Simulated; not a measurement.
# SiC (Moissanite): a point defect seen from the nuclei (V on a C site), part 2 of 4

How do the nuclei near a point defect see it? The defect is V on a C site in SiC (Moissanite) (cell charge +1), first unrelaxed. The cell is a supercell built from a structure deposited in the COD. Planned: a single point, then a relaxation, then a check of magnetization with ecutrho_ratio, then r2SCAN.

DFT, PBE, plane-wave PAW, default files, scalar-relativistic, as far as a step names no other. Earlier steps stand in the parts before.

### Step 3. Ions relaxed

input.yaml reads:

```yaml
crystal:
  lattice:
    - [6.152, 0.0, 0.0]
    - [-3.076, 5.327788284, 0.0]
    - [0.0, 0.0, 10.096]
  atoms:
    - { symbol: Si, position: [0.1666666666, 0.3333333334, 0.0] }
    - { symbol: Si, position: [0.1666666666, 0.3333333334, 0.5] }
    - { symbol: Si, position: [0.1666666666, 0.8333333334, 0.0] }
    - { symbol: Si, position: [0.1666666666, 0.8333333334, 0.5] }
    - { symbol: Si, position: [0.6666666666, 0.3333333334, 0.0] }
    - { symbol: Si, position: [0.6666666666, 0.3333333334, 0.5] }
    - { symbol: Si, position: [0.6666666666, 0.8333333334, 0.0] }
    - { symbol: Si, position: [0.6666666666, 0.8333333334, 0.5] }
    - { symbol: Si, position: [0.3333333334, 0.1666666666, 0.25] }
    - { symbol: Si, position: [0.3333333334, 0.1666666666, 0.75] }
    - { symbol: Si, position: [0.3333333334, 0.6666666666, 0.25] }
    - { symbol: Si, position: [0.3333333334, 0.6666666666, 0.75] }
    - { symbol: Si, position: [0.8333333334, 0.1666666666, 0.25] }
    - { symbol: Si, position: [0.8333333334, 0.1666666666, 0.75] }
    - { symbol: Si, position: [0.8333333334, 0.6666666666, 0.25] }
    - { symbol: Si, position: [0.8333333334, 0.6666666666, 0.75] }
    - { symbol: V, position: [0.1666666666, 0.3333333334, 0.1925] }
    - { symbol: C, position: [0.1666666666, 0.3333333334, 0.6925] }
    - { symbol: C, position: [0.1666666666, 0.8333333334, 0.1925] }
    - { symbol: C, position: [0.1666666666, 0.8333333334, 0.6925] }
    - { symbol: C, position: [0.6666666666, 0.3333333334, 0.1925] }
    - { symbol: C, position: [0.6666666666, 0.3333333334, 0.6925] }
    - { symbol: C, position: [0.6666666666, 0.8333333334, 0.1925] }
    - { symbol: C, position: [0.6666666666, 0.8333333334, 0.6925] }
    - { symbol: C, position: [0.3333333334, 0.1666666666, 0.4425] }
    - { symbol: C, position: [0.3333333334, 0.1666666666, 0.9425] }
    - { symbol: C, position: [0.3333333334, 0.6666666666, 0.4425] }
    - { symbol: C, position: [0.3333333334, 0.6666666666, 0.9425] }
    - { symbol: C, position: [0.8333333334, 0.1666666666, 0.4425] }
    - { symbol: C, position: [0.8333333334, 0.1666666666, 0.9425] }
    - { symbol: C, position: [0.8333333334, 0.6666666666, 0.4425] }
    - { symbol: C, position: [0.8333333334, 0.6666666666, 0.9425] }
total_charge: 1
kpoints:
  mp_grid: { grid: [4, 4, 2] }
scf:
  occupations: { method: fermi_dirac, width: 0.01 }
hamiltonian:
  xc: pbe
  pseudopotentials: { kind: paw }
output:
  forces: true
  stress: true
  populations: true
  efg: { quadrupole_moments_barn: { V: -0.052 }, contact_densities: true }
relax:
  f_tol: 0.03
  max_steps: 40
```

On the command line:

```console
$ dft run input.yaml --threads 1 --pin off --max-ram 3072MiB --backend cpu --events-out ev --progress --plain --runs-dir out
```

Standard output:

```text
Warning: output.stress: scf.convergence.dr2_threshold = 1e-7 eV (the SCF's general default) is looser than the 3.2e-9 eV advised for a printed stress (1e-10 eV for each atom of the cell: 32). What an SCF threshold leaves in a stress goes as its square root, and in the free energy as the threshold itself, and one threshold admits the most on a small cell: of the crystals measured, under no hybrid functional and no lock of the moments, on runs that ended without the residual-converged pass, on stresses that held no estimate of that error, the worst erred by over 100 MPa in a component at 1e-7 eV an atom and by under 5 at 1e-10. Every solve of this run answers to scf.convergence.dr2_threshold, and the tensor of one is reported: a single SCF on the reported geometry and on this run's grids (its basis.xc_grid and basis.ecutrho_ratio typed), with scf.convergence.dr2_threshold at 3.2e-9 eV or tighter, prints it and tightens no other solve. Else set scf.convergence.dr2_threshold to 3.2e-9 eV or tighter. The threshold is an SCF's pass mark: one that does not reach it within its budget of iterations ends unconverged, or closes short of it on a stop that the run arms, and scf.convergence.dr2_threshold's page says what that costs each kind of run
Warning: RAYON_NUM_THREADS=1 ignored (pool sized by the plan → 1); use --threads N
[... 10 set-up lines as earlier in the session ...]
Crystal: 32 atoms, lattice volume = 330.912 Å³
Basis set: ecut = 420 eV, 6459 PW (Γ), exchange–correlation on 90×90×144 points (8 copies of the dense FFT grid, shifted against one another)
Bands: 100, of which v1, the nominal top of the filled ones, is band 68 counted from 1 (67 counted from 0)
[... 2 set-up lines as earlier in the session ...]
k-points: 8 of 32 (time reversal used)
[... 10 set-up lines as earlier in the session ...]
SCF iter   1: F=—  HF=-16849.912070 eV  |F-HF|=—  |Δ(HF+E_count)|=         —  Δρ=1.56e-2  dr2=1.37e0  ethr=1.77e-3  ⟨swp⟩=6.0  Hψ=3609  notcnv=0  defer=80
preconditioner: auto → Resta (q_TF=auto, 2.352 Å⁻¹)  ε∞=5.3  [insulator: Δε(μ)=0.080 eV  Ē_g=11.157 eV  σ=0.010 eV  W_gap=0.96  n_scr=66 (ndim 8)  ℏωp=23.1 eV  f_vac=0.000  D(μ)=1.53/eV (n_scr^D=2)  ε∞_Penn≈5.3]
SCF iter   2: F=—  HF=-16849.717297 eV  |F-HF|=—  |Δ(HF+E_count)|=   1.95e-1  Δρ=8.45e-3  dr2=4.86e-1  ethr=1.00e-3  ⟨swp⟩=2.0  Hψ=961  notcnv=0  defer=140
SCF iter   3: F=—  HF=-16849.639500 eV  |F-HF|=—  |Δ(HF+E_count)|=   7.78e-2  Δρ=1.28e-3  dr2=1.34e-2  ethr=3.58e-4  ⟨swp⟩=3.0  Hψ=988  notcnv=0  defer=197
SCF iter   4: F=—  HF=-16849.637722 eV  |F-HF|=—  |Δ(HF+E_count)|=   1.78e-3  Δρ=3.32e-4  dr2=3.63e-4  ethr=9.82e-6  ⟨swp⟩=3.0  Hψ=1065  notcnv=0  defer=203
SCF iter   5: F=—  HF=-16849.637706 eV  |F-HF|=—  |Δ(HF+E_count)|=   1.58e-5  Δρ=8.53e-5  dr2=3.15e-5  ethr=2.67e-7  ⟨swp⟩=2.0  Hψ=1139  notcnv=0  defer=203
SCF iter   6: F=-16849.637704 eV  HF=-16849.637706 eV  |F-HF|=1.20e-6  |Δ(HF+E_count)|=   3.22e-7  Δρ=2.12e-5  dr2=2.36e-6  ethr=1.65e-8  ⟨swp⟩=4.0  Hψ=2214  notcnv=0
SCF 1 converged in 6 iterations: F = -16849.637704 eV  dr2 = 2.36e-6
relax step   1: F+E_penalty+E_count = -16849.63770434 eV  Δ(F+E_penalty+E_count) = +0.000e0 eV  max|allowed force component| = 1.203e1 eV/Å  Δτ_max = 0.0000 Å  (6 SCF iters, dr2 threshold 2.25e-5 eV, accepted)
Initial density: handed on by an earlier stage of this run
Initial wavefunctions: those handed on with the density
SCF iter   1: F=—  HF=-16857.358708 eV  |F-HF|=—  |Δ(HF+E_count)|=         —  Δρ=4.18e-2  dr2=1.01e1  ethr=3.10e-3  ⟨swp⟩=4.2  Hψ=2213  notcnv=0  defer=94
preconditioner: auto → Resta (q_TF=auto, 2.352 Å⁻¹)  ε∞=5.2  [insulator: Δε(μ)=0.331 eV  Ē_g=11.290 eV  σ=0.010 eV  W_gap=1.00  n_scr=66 (ndim 8)  ℏωp=23.1 eV  f_vac=0.000  D(μ)=0.00/eV (n_scr^D=0)  ε∞_Penn≈5.2]
SCF iter   2: F=—  HF=-16856.501870 eV  |F-HF|=—  |Δ(HF+E_count)|=   8.57e-1  Δρ=2.22e-2  dr2=3.29e0  ethr=3.10e-3  ⟨swp⟩=2.0  Hψ=992  notcnv=0  defer=175
SCF iter   3: F=—  HF=-16856.113325 eV  |F-HF|=—  |Δ(HF+E_count)|=   3.89e-1  Δρ=2.37e-3  dr2=1.90e-2  ethr=2.42e-3  ⟨swp⟩=3.0  Hψ=733  notcnv=0  defer=180
SCF iter   4: F=—  HF=-16856.111342 eV  |F-HF|=—  |Δ(HF+E_count)|=   1.98e-3  Δρ=6.96e-4  dr2=2.51e-3  ethr=1.40e-5  ⟨swp⟩=3.5  Hψ=1554  notcnv=0  defer=205
SCF iter   5: F=—  HF=-16856.110977 eV  |F-HF|=—  |Δ(HF+E_count)|=   3.65e-4  Δρ=1.49e-4  dr2=8.65e-5  ethr=1.85e-6  ⟨swp⟩=2.0  Hψ=1222  notcnv=0  defer=205
SCF iter   6: F=-16856.110954 eV  HF=-16856.110960 eV  |F-HF|=5.72e-6  |Δ(HF+E_count)|=   1.74e-5  Δρ=5.05e-5  dr2=9.17e-6  ethr=6.36e-8  ⟨swp⟩=4.0  Hψ=2182  notcnv=0
SCF 2 converged in 6 iterations: F = -16856.110954 eV  dr2 = 9.17e-6
relax step   2: F+E_penalty+E_count = -16856.11095399 eV  Δ(F+E_penalty+E_count) = -6.473e0 eV  max|allowed force component| = 3.832e0 eV/Å  Δτ_max = 0.1947 Å  (6 SCF iters, dr2 threshold 1.00e-4 eV, accepted)
iter 1 solved again at ethr=1.79e-3 eV; its pass at ethr=3.10e-3 eV (dr2=2.43e0 eV) is discarded
SCF iter   1: F=—  HF=-16858.091024 eV  |F-HF|=—  |Δ(HF+E_count)|=         —  Δρ=2.36e-2  dr2=2.43e0  ethr=1.79e-3  ⟨swp⟩=1.0  Hψ=3020  notcnv=0  defer=140
preconditioner: auto → Resta (q_TF=auto, 2.352 Å⁻¹)  ε∞=5.2  [insulator: Δε(μ)=0.126 eV  Ē_g=11.238 eV  σ=0.010 eV  W_gap=0.99  n_scr=66 (ndim 8)  ℏωp=23.1 eV  f_vac=0.000  D(μ)=0.06/eV (n_scr^D=0)  ε∞_Penn≈5.2]
SCF iter   2: F=—  HF=-16857.908762 eV  |F-HF|=—  |Δ(HF+E_count)|=   1.82e-1  Δρ=1.20e-2  dr2=6.75e-1  ethr=1.78e-3  ⟨swp⟩=2.0  Hψ=649  notcnv=0  defer=140
SCF iter   3: F=—  HF=-16857.854263 eV  |F-HF|=—  |Δ(HF+E_count)|=   5.45e-2  Δρ=1.42e-3  dr2=1.18e-2  ethr=4.96e-4  ⟨swp⟩=2.0  Hψ=985  notcnv=0  defer=210
SCF iter   4: F=—  HF=-16857.853286 eV  |F-HF|=—  |Δ(HF+E_count)|=   9.77e-4  Δρ=3.39e-4  dr2=4.56e-4  ethr=8.67e-6  ⟨swp⟩=2.8  Hψ=1011  notcnv=0  defer=210
SCF iter   5: F=—  HF=-16857.853224 eV  |F-HF|=—  |Δ(HF+E_count)|=   6.22e-5  Δρ=1.04e-4  dr2=2.57e-5  ethr=3.35e-7  ⟨swp⟩=2.0  Hψ=1147  notcnv=0  defer=210
SCF iter   6: F=-16857.853220 eV  HF=-16857.853221 eV  |F-HF|=9.29e-7  |Δ(HF+E_count)|=   3.36e-6  Δρ=2.68e-5  dr2=2.14e-6  ethr=1.89e-8  ⟨swp⟩=3.2  Hψ=1923  notcnv=0
SCF 3 converged in 6 iterations: F = -16857.853220 eV  dr2 = 2.14e-6
relax step   3: F+E_penalty+E_count = -16857.85321988 eV  Δ(F+E_penalty+E_count) = -1.742e0 eV  max|allowed force component| = 1.112e0 eV/Å  Δτ_max = 0.1967 Å  (6 SCF iters, dr2 threshold 1.00e-4 eV, accepted)
[... 10 lines left out ...]
relax step   4: F+E_penalty+E_count = -16858.20359267 eV  Δ(F+E_penalty+E_count) = -3.504e-1 eV  max|allowed force component| = 1.171e0 eV/Å  Δτ_max = 0.1456 Å  (6 SCF iters, dr2 threshold 1.00e-4 eV, accepted)
[... 8 lines left out ...]
relax step   5: F+E_penalty+E_count = -16858.67339272 eV  Δ(F+E_penalty+E_count) = -4.698e-1 eV  max|allowed force component| = 1.267e0 eV/Å  Δτ_max = 0.1944 Å  (6 SCF iters, dr2 threshold 1.00e-4 eV, accepted)
[... 9 lines left out ...]
relax step   6: F+E_penalty+E_count = -16859.39122386 eV  Δ(F+E_penalty+E_count) = -7.178e-1 eV  max|allowed force component| = 9.109e-1 eV/Å  Δτ_max = 0.1956 Å  (6 SCF iters, dr2 threshold 1.00e-4 eV, accepted)
[... 10 lines left out ...]
relax step   7: F+E_penalty+E_count = -16859.41119112 eV  Δ(F+E_penalty+E_count) = -1.997e-2 eV  max|allowed force component| = 2.919e0 eV/Å  Δτ_max = 0.1944 Å  (6 SCF iters, dr2 threshold 1.00e-4 eV, accepted)
[... 10 lines left out ...]
relax step   8: F+E_penalty+E_count = -16859.67461896 eV  Δ(F+E_penalty+E_count) = -2.634e-1 eV  max|allowed force component| = 3.095e-1 eV/Å  Δτ_max = 0.1262 Å  (6 SCF iters, dr2 threshold 1.00e-4 eV, accepted)
[... 9 lines left out ...]
relax step   9: F+E_penalty+E_count = -16859.69014876 eV  Δ(F+E_penalty+E_count) = -1.553e-2 eV  max|allowed force component| = 3.859e-2 eV/Å  Δτ_max = 0.0214 Å  (6 SCF iters, dr2 threshold 5.99e-6 eV, accepted)
SCF iter   1: F=—  HF=-16859.690265 eV  |F-HF|=—  |Δ(HF+E_count)|=         —  Δρ=2.27e-4  dr2=2.11e-4  ethr=6.36e-6  ⟨swp⟩=3.0  Hψ=1297  notcnv=0  defer=205
preconditioner: auto → Resta (q_TF=auto, 2.352 Å⁻¹)  ε∞=5.2  [insulator: Δε(μ)=0.287 eV  Ē_g=11.247 eV  σ=0.010 eV  W_gap=1.00  n_scr=66 (ndim 8)  ℏωp=23.1 eV  f_vac=0.000  D(μ)=0.00/eV (n_scr^D=0)  ε∞_Penn≈5.2]
SCF iter   2: F=—  HF=-16859.690220 eV  |F-HF|=—  |Δ(HF+E_count)|=   4.47e-5  Δρ=1.15e-4  dr2=5.01e-5  ethr=1.55e-7  ⟨swp⟩=2.5  Hψ=1244  notcnv=0  defer=205
SCF iter   3: F=—  HF=-16859.690434 eV  |F-HF|=—  |Δ(HF+E_count)|=   2.13e-4  Δρ=1.60e-5  dr2=6.52e-7  ethr=3.69e-8  ⟨swp⟩=2.0  Hψ=1002  notcnv=0  defer=205
SCF iter   4: F=—  HF=-16859.690434 eV  |F-HF|=—  |Δ(HF+E_count)|=  4.66e-10  Δρ=7.48e-6  dr2=1.26e-7  ethr=4.79e-10  ⟨swp⟩=2.0  Hψ=1139  notcnv=0  defer=205
iter 5 did not close the SCF: its close was put off for the readings that it lacked (scf_convergence_deferred on its scf_iter line)
SCF iter   5: F=-16859.690434 eV  HF=-16859.690434 eV  |F-HF|=2.82e-9  |Δ(HF+E_count)|=   1.85e-8  Δρ=1.86e-6  dr2=8.86e-9  ethr=9.27e-11  ⟨swp⟩=2.0  Hψ=1139  notcnv=0  defer=205
SCF iter   6: F=-16859.690434 eV  HF=-16859.690434 eV  |F-HF|=3.06e-10  |Δ(HF+E_count)|=  2.62e-10  Δρ=5.36e-7  dr2=9.21e-10  ethr=6.52e-12  ⟨swp⟩=1.0  Hψ=1971  notcnv=0
SCF 10 converged in 6 iterations: F = -16859.690434 eV  dr2 = 9.21e-10
relax step  10: F+E_penalty+E_count = -16859.69043372 eV  Δ(F+E_penalty+E_count) = -2.850e-4 eV  max|allowed force component| = 1.435e-2 eV/Å  Δτ_max = 0.0034 Å  (6 SCF iters, accepted)
NSCF: frozen V_eff on 8 k-points
the band table was solved once a step of the walk had ended and its energy, with any forces and stress, was formed, with the checks that follow a solve (4425 applications of the Hamiltonian). They found nothing against the state; the energy, forces and stress were not computed again (output.eigenvalues in the input reference)
SCF converged after 6 iterations
Free energy (F): -16859.690434 eV
Harris-Foulkes:  -16859.690434 eV  (|F-HF|=3.06e-10)
Internal energy: -16859.690434 eV  (E = F + TS)
E sigma→0 (E₀):  -16859.690434 eV
Entropy (-TS):   -0.000000 eV (-0.000 meV/atom)
Fermi energy:    12.000620 eV
--- Per-component energies (eV) ---
[... 15 lines left out ...]
--- Forces (eV/Å), atoms counted from 1 ---
  atom   1  Si     0.00000000    -0.00000000    -0.01434746
  atom   2  Si     0.00000000    -0.00000000    -0.00167491
  atom   3  Si     0.00281224     0.00162364     0.00197030
  atom   4  Si    -0.00436359    -0.00251932    -0.00113541
  atom   5  Si    -0.00000000    -0.00324729     0.00197030
  atom   6  Si     0.00000000     0.00503864    -0.00113541
[... 26 lines left out ...]
  max |Σ_I F_I| component: 7.14e-6 eV/Å
--- Stress (GPa, compression-positive) ---
       12.562740       0.000000      -0.000000
        0.000000      12.562740       0.000000
        0.000000       0.000000       9.595210
  P = ⅓ Tr σ = 11.5736 GPa (115.736 kbar)
--- PAW observables at the nuclei: V_zz in 10²¹ V/m², potentials from the cell's mean, atoms counted from 1 ---
  atom   1  Si V_zz =    +0.612592   η = 0.0000   by run symmetry: allowed
            electrostatic potential = -1362.322732 V   contact ρ = 12807.684244 e/Å³
  atom   2  Si V_zz =    +6.564359   η = 0.0000   by run symmetry: allowed
            electrostatic potential = -1362.125515 V   contact ρ = 12807.922111 e/Å³
  atom   3  Si V_zz =    +1.654940   η = 0.9835   by run symmetry: allowed
            electrostatic potential = -1362.615183 V   contact ρ = 12807.015647 e/Å³
  atom   4  Si V_zz =    +1.699259   η = 0.1869   by run symmetry: allowed
            electrostatic potential = -1362.735108 V   contact ρ = 12806.783777 e/Å³
  atom   5  Si V_zz =    +1.654940   η = 0.9835   by run symmetry: allowed
            electrostatic potential = -1362.615183 V   contact ρ = 12807.015647 e/Å³
  atom   6  Si V_zz =    +1.699259   η = 0.1869   by run symmetry: allowed
            electrostatic potential = -1362.735108 V   contact ρ = 12806.783776 e/Å³
  atom   7  Si V_zz =    +1.654940   η = 0.9835   by run symmetry: allowed
            electrostatic potential = -1362.615183 V   contact ρ = 12807.015647 e/Å³
  atom   8  Si V_zz =    +1.699259   η = 0.1869   by run symmetry: allowed
            electrostatic potential = -1362.735108 V   contact ρ = 12806.783777 e/Å³
  atom   9  Si V_zz =    -3.021070   η = 0.6973   by run symmetry: allowed
            electrostatic potential = -1363.685860 V   contact ρ = 12809.234270 e/Å³
  atom  10  Si V_zz =    -3.683946   η = 0.7430   by run symmetry: allowed
            electrostatic potential = -1362.036899 V   contact ρ = 12807.080525 e/Å³
  atom  11  Si V_zz =    -3.021070   η = 0.6973   by run symmetry: allowed
            electrostatic potential = -1363.685860 V   contact ρ = 12809.234271 e/Å³
  atom  12  Si V_zz =    -3.683946   η = 0.7430   by run symmetry: allowed
            electrostatic potential = -1362.036899 V   contact ρ = 12807.080526 e/Å³
  atom  13  Si V_zz =    -3.021070   η = 0.6973   by run symmetry: allowed
            electrostatic potential = -1363.685860 V   contact ρ = 12809.234270 e/Å³
  atom  14  Si V_zz =    -3.683946   η = 0.7430   by run symmetry: allowed
            electrostatic potential = -1362.036899 V   contact ρ = 12807.080525 e/Å³
  atom  15  Si V_zz =    +0.881651   η = 0.0000   by run symmetry: allowed
            electrostatic potential = -1363.133773 V   contact ρ = 12807.233787 e/Å³
  atom  16  Si V_zz =    -1.104824   η = 0.0000   by run symmetry: allowed
            electrostatic potential = -1362.375057 V   contact ρ = 12806.787140 e/Å³
  atom  17  V  V_zz =   -11.840933   η = 0.0000   by run symmetry: allowed   C_q = +14.8882 MHz
            electrostatic potential = -2693.765813 V   contact ρ = 66001.200219 e/Å³
  atom  18  C  V_zz =    +0.657430   η = 0.0000   by run symmetry: allowed
            electrostatic potential = -417.990605 V   contact ρ = 867.238893 e/Å³
  atom  19  C  V_zz =    -0.757577   η = 0.9057   by run symmetry: allowed
            electrostatic potential = -419.452856 V   contact ρ = 867.605608 e/Å³
  atom  20  C  V_zz =    +0.263093   η = 0.8078   by run symmetry: allowed
            electrostatic potential = -418.942731 V   contact ρ = 866.943955 e/Å³
  atom  21  C  V_zz =    -0.757577   η = 0.9057   by run symmetry: allowed
            electrostatic potential = -419.452856 V   contact ρ = 867.605608 e/Å³
  atom  22  C  V_zz =    +0.263093   η = 0.8078   by run symmetry: allowed
            electrostatic potential = -418.942731 V   contact ρ = 866.943955 e/Å³
  atom  23  C  V_zz =    -0.757577   η = 0.9057   by run symmetry: allowed
            electrostatic potential = -419.452856 V   contact ρ = 867.605608 e/Å³
  atom  24  C  V_zz =    +0.263093   η = 0.8078   by run symmetry: allowed
            electrostatic potential = -418.942731 V   contact ρ = 866.943955 e/Å³
  atom  25  C  V_zz =    +0.377070   η = 0.4212   by run symmetry: allowed
            electrostatic potential = -419.214449 V   contact ρ = 866.924935 e/Å³
  atom  26  C  V_zz =    -0.890901   η = 0.7990   by run symmetry: allowed
            electrostatic potential = -418.743771 V   contact ρ = 867.096661 e/Å³
  atom  27  C  V_zz =    +0.377070   η = 0.4212   by run symmetry: allowed
            electrostatic potential = -419.214449 V   contact ρ = 866.924935 e/Å³
  atom  28  C  V_zz =    -0.890901   η = 0.7990   by run symmetry: allowed
            electrostatic potential = -418.743771 V   contact ρ = 867.096661 e/Å³
  atom  29  C  V_zz =    +0.377070   η = 0.4212   by run symmetry: allowed
            electrostatic potential = -419.214449 V   contact ρ = 866.924935 e/Å³
  atom  30  C  V_zz =    -0.890901   η = 0.7990   by run symmetry: allowed
            electrostatic potential = -418.743771 V   contact ρ = 867.096661 e/Å³
  atom  31  C  V_zz =    +0.042252   η = 0.0000   by run symmetry: allowed
            electrostatic potential = -419.335336 V   contact ρ = 866.856100 e/Å³
  atom  32  C  V_zz =    +0.365310   η = 0.0000   by run symmetry: allowed
            electrostatic potential = -419.243152 V   contact ρ = 866.913977 e/Å³
--- Band table (eV; the first three rows and the last of 8) ---
[... 4 lines left out ...]
--- Relaxed structure (10 steps of the walk, 10 accepted, 0 SCFs on fresh bases) ---
  F+E_penalty+E_count = -16859.69043372 eV   max|allowed force component| = 1.435e-2 eV/Å
  atoms:
[... 32 lines left out ...]
--- Löwdin populations: 32 sites ---
  site symbol       q [e]
[... 32 lines left out ...]
  spilling = 0.010679 (of n_electrons = 136.000000)
```

It took 1.8 min on 1 thread of Intel Xeon Platinum 8488C (Sapphire Rapids), shared host; peak memory 0.8 GiB.

Relaxation path:

| step | energy change (eV) | largest force component (eV/Å) |
| --- | --- | --- |
| 1 | 0.0000 | 12.027 |
| 2 | -6.4732 | 3.832 |
| 3 | -8.2155 | 1.112 |
| 4 | -8.5659 | 1.171 |
| 5 | -9.0357 | 1.267 |
| 6 | -9.7535 | 0.911 |
| 7 | -9.7735 | 2.919 |
| 8 | -10.0369 | 0.310 |
| 9 | -10.0524 | 0.039 |
| 10 | -10.0527 | 0.014 |

Largest displacement: 1.009 Å (atom 1, Si); mean 0.126 Å.

At the end: gap on the mesh 0.29 eV, largest force 0.014 eV/Å, pressure 11.6 GPa.

Against step 2 (V_zz in 10²¹ V/m²; 10 of 16 rows, with the four largest changes of size):

| site | atoms | V_zz, PBE | V_zz, PBE relaxed | η, PBE | η, PBE relaxed |
| --- | --- | --- | --- | --- | --- |
| V | 17 | 1.15 | -11.84 | 0.00 | 0.00 |
| Si9 | 9, 11, 13 | -2.29 | -3.02 | 0.91 | 0.70 |
| Si1 | 1 | -4.17 | 0.61 | 0.00 | 0.00 |
| C19 | 19, 21, 23 | 1.95 | -0.76 | 0.18 | 0.91 |
| C25 | 25, 27, 29 | 1.34 | 0.38 | 0.15 | 0.42 |
| C26 | 26, 28, 30 | 1.20 | -0.89 | 0.16 | 0.80 |
| Si2 | 2 | 1.38 | 6.56 | 0.00 | 0.00 |
| Si15 | 15 | 1.01 | 0.88 | 0.00 | 0.00 |
| Si3 | 3, 5, 7 | 2.01 | 1.65 | 0.13 | 0.98 |
| Si10 | 10, 12, 14 | 2.41 | -3.68 | 0.07 | 0.74 |

The printed gradients, by site: 12 of 16, those nearest the defect, the farthest of each element and the two largest gradients.

| site | atoms | distance from the defect (Å) | V_zz (10²¹ V/m²) | η | C_Q (MHz) |
| --- | --- | --- | --- | --- | --- |
| V | 17 | 0.00 | -11.84 | 0.00 | 14.9 (⁵¹V) |
| Si1 | 1 | 2.15 | 0.61 | 0.00 | – |
| Si9 | 9, 11, 13 | 2.32 | -3.02 | 0.70 | – |
| C26 | 26, 28, 30 | 2.49 | -0.89 | 0.80 | – |
| C19 | 19, 21, 23 | 3.19 | -0.76 | 0.91 | – |
| Si3 | 3, 5, 7 | 3.24 | 1.65 | 0.98 | – |
| Si15 | 15 | 3.84 | 0.88 | 0.00 | – |
| C25 | 25, 27, 29 | 3.84 | 0.38 | 0.42 | – |
| C32 | 32 | 3.93 | 0.37 | 0.00 | – |
| Si2 | 2 | 3.95 | 6.56 | 0.00 | – |
| Si16 | 16 | 5.03 | -1.10 | 0.00 | – |
| C20 | 20, 22, 24 | 5.24 | 0.26 | 0.81 | – |

Direction of the V_zz axis (Cartesian unit vector):

| site | atom | x | y | z |
| --- | --- | --- | --- | --- |
| Si1 | 1 | 0.00 | 0.00 | 1.00 |
| Si2 | 2 | 0.00 | 0.00 | 1.00 |
| Si4 | 4 | -0.04 | -0.02 | 1.00 |
| Si9 | 9 | 0.61 | -0.35 | 0.71 |
| Si10 | 10 | 0.50 | 0.87 | 0.00 |
| Si15 | 15 | 0.00 | 0.00 | 1.00 |
| Si16 | 16 | 0.00 | 0.00 | 1.00 |
| V | 17 | 0.00 | 0.00 | 1.00 |
| C18 | 18 | 0.00 | 0.00 | 1.00 |

The sizes of the gradients above 0.15 moved by 55 % in the median, over a factor of two at the site that moves most (small gradients counted from 0.15; V, 1.15 to -11.84), with a change of sign at V, Si1, C19 and others.

[end of part 2 of 4]
